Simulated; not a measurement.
# TiAs (P6_3/mmc): equation of state with a fit

Where is the equilibrium volume of TiAs (P6_3/mmc), and how stiff is it? Aim: an equation of state with a fit, for TiAs (P6_3/mmc), run from a script.

The COD entry's cell or inner coordinates are ideal or old and differ from later refinements, so a difference from it is no clean test against experiment.

Computed with the Python package of the program. Level of theory: DFT LDA, plane waves, PAW.

### 1 The system

Symmetry: P6_3/mmc, No. 194, hexagonal system. The conventional cell has a = 3.650 Å, b = 3.650 Å, c = 12.300 Å, α = 90.00°, β = 90.00°, γ = 120.00°. Ti (site symmetry 3m) is surrounded by 6 As at 2.61 Å. As (site symmetry -3m) has 6 Ti at 2.61 Å as nearest neighbours. As (site symmetry -6m2) has 6 Ti at 2.61 Å as nearest neighbours.

The script holds or builds the structure itself.

### 2 Script

Contents of eos_tias.py:

```python
import dft as az
import numpy as np
from scipy.optimize import curve_fit

VECTORS = np.array([
    [3.65, 0.0, 0.0],
    [-1.825, 3.16099, 0.0],
    [0.0, 0.0, 12.3],
])
SITES = [
    ('Ti', [1 / 3, 2 / 3, 0.125]),
    ('Ti', [2 / 3, 1 / 3, 0.625]),
    ('Ti', [1 / 3, 2 / 3, 0.375]),
    ('Ti', [2 / 3, 1 / 3, 0.875]),
    ('As', [0.0, 0.0, 0.0]),
    ('As', [0.0, 0.0, 0.5]),
    ('As', [1 / 3, 2 / 3, 0.75]),
    ('As', [2 / 3, 1 / 3, 0.25]),
]


def make_crystal(cell):
    crystal = az.Crystal(lattice=az.Lattice.of(cell))
    for symbol, position in SITES:
        crystal = crystal.atom(symbol, position)
    return crystal

def vinet(v, e0, v0, b0, b1):
    eta = (v / v0) ** (1 / 3)
    return e0 + 2 * b0 * v0 / (b1 - 1) ** 2 * (2 - (5 + 3 * b1 * (eta - 1) - 3 * eta) * np.exp(-1.5 * (b1 - 1) * (eta - 1)))

volumes, energies = [], []
for scale in np.linspace(0.88, 1.12, 7):
    cell = VECTORS * scale ** (1 / 3)
    calculation = make_crystal(cell).calculation()
    calculation = calculation.functional('lda')
    calculation = calculation.occupations(az.OccupationsMethod.FERMI_DIRAC)
    calculation = calculation.basis(500)
    calculation = calculation.kpoints(9, 9, 3)
    data = calculation.run(threads=1).report
    volumes.append(abs(np.linalg.det(cell)) / len(SITES))
    energies.append(data['free_energy_ev'] / len(SITES))
    print(f'V = {volumes[-1]:8.4f} A^3/atom  F = {energies[-1]:.5f} eV/atom')

guess = (min(energies), volumes[int(np.argmin(energies))], 0.5, 4.5)
(e0, v0, b0, b1), _ = curve_fit(vinet, np.array(volumes), np.array(energies), p0=guess, maxfev=20000)
print(f'Vinet fit: V0 = {v0:.4f} A^3/atom, B0 = {160.21766 * b0:.1f} GPa, B1 = {b1:.2f}')
print('largest residual', round(1000 * float(np.abs(vinet(np.array(volumes), e0, v0, b0, b1) - energies).max()), 3), 'meV/atom')
```

### 3 Launch

Started as:

```bash
$ python eos_tias.py
```

What it wrote:

```text
DeckWarning: crystal.lattice, of which some number shows no typed digit to judge by, misses the space group found at crystal.symmetry.tolerance 1.0e-5 by more than rounding, which is why this is a warning: the operation that it misses by the most changes a squared length by the fraction 1.49e-6, and from 1e-6 on that is taken for a strain and not for rounding. The run uses the lattice that is a stretch of the typed one, with no rotation, onto the one that keeps every operation to a double's rounding (on a very oblique basis the stretch itself rounds by more); the deck's lattice vector that moved farthest moved by 1.51e-6 Å. To run the lattice as typed, set crystal.symmetry.tolerance under [...]
V =  15.6104 A^3/atom  F = -3612.97722 eV/atom
V =  16.3200 A^3/atom  F = -3612.99572 eV/atom
V =  17.0295 A^3/atom  F = -3612.98695 eV/atom
V =  17.7391 A^3/atom  F = -3612.95645 eV/atom
V =  18.4486 A^3/atom  F = -3612.90866 eV/atom
V =  19.1582 A^3/atom  F = -3612.84714 eV/atom
V =  19.8678 A^3/atom  F = -3612.77479 eV/atom
Vinet fit: V0 = 16.4223 A^3/atom, B0 = 137.2 GPa, B1 = 4.19
largest residual 0.013 meV/atom
```

(Warnings from the package without file and line, shortened, repeats left out.)

It took 1.8 min on 1 thread of Arm Neoverse V1, shared host; peak memory 0.69 GiB.

### 4 The runs side by side

From the records of these 7 runs:

| run | volume (Å³/atom) | energy from run 2 (meV/atom) | SCF cycles | CPU time (s) |
| --- | --- | --- | --- | --- |
| 1 | 15.610 | 18.49 | 7 | 12 |
| 2 | 16.320 | 0.00 | 7 | 12 |
| 3 | 17.030 | 8.77 | 7 | 13 |
| 4 | 17.739 | 39.26 | 8 | 15 |
| 5 | 18.449 | 87.05 | 8 | 17 |
| 6 | 19.158 | 148.57 | 8 | 17 |
| 7 | 19.868 | 220.92 | 8 | 18 |

Energies are free energies F = E - TS of the smeared occupations. 

### 5 Results

| quantity | value |
| --- | --- |
| runs compared | 7 |
| range of energy | 220.92 meV/atom |
| lowest point, volume (Å³/atom) | 16.320 |
| equilibrium volume (fit) | 16.42 Å³/atom |
| bulk modulus (fit) | 137 GPa |

What this shows: From that minimum the energy rises by 18.8 meV an atom on the compressed side and 221.2 meV on the expanded side. The window is off centre, so dB/dP is rough. What to keep in mind:
- Shape and fractional positions are held along the curve, so the bulk modulus is an upper value where they are free to relax.
- Of the deposited cell: the entry's cell lengths or inner coordinates differ somewhat from later room-temperature determinations.
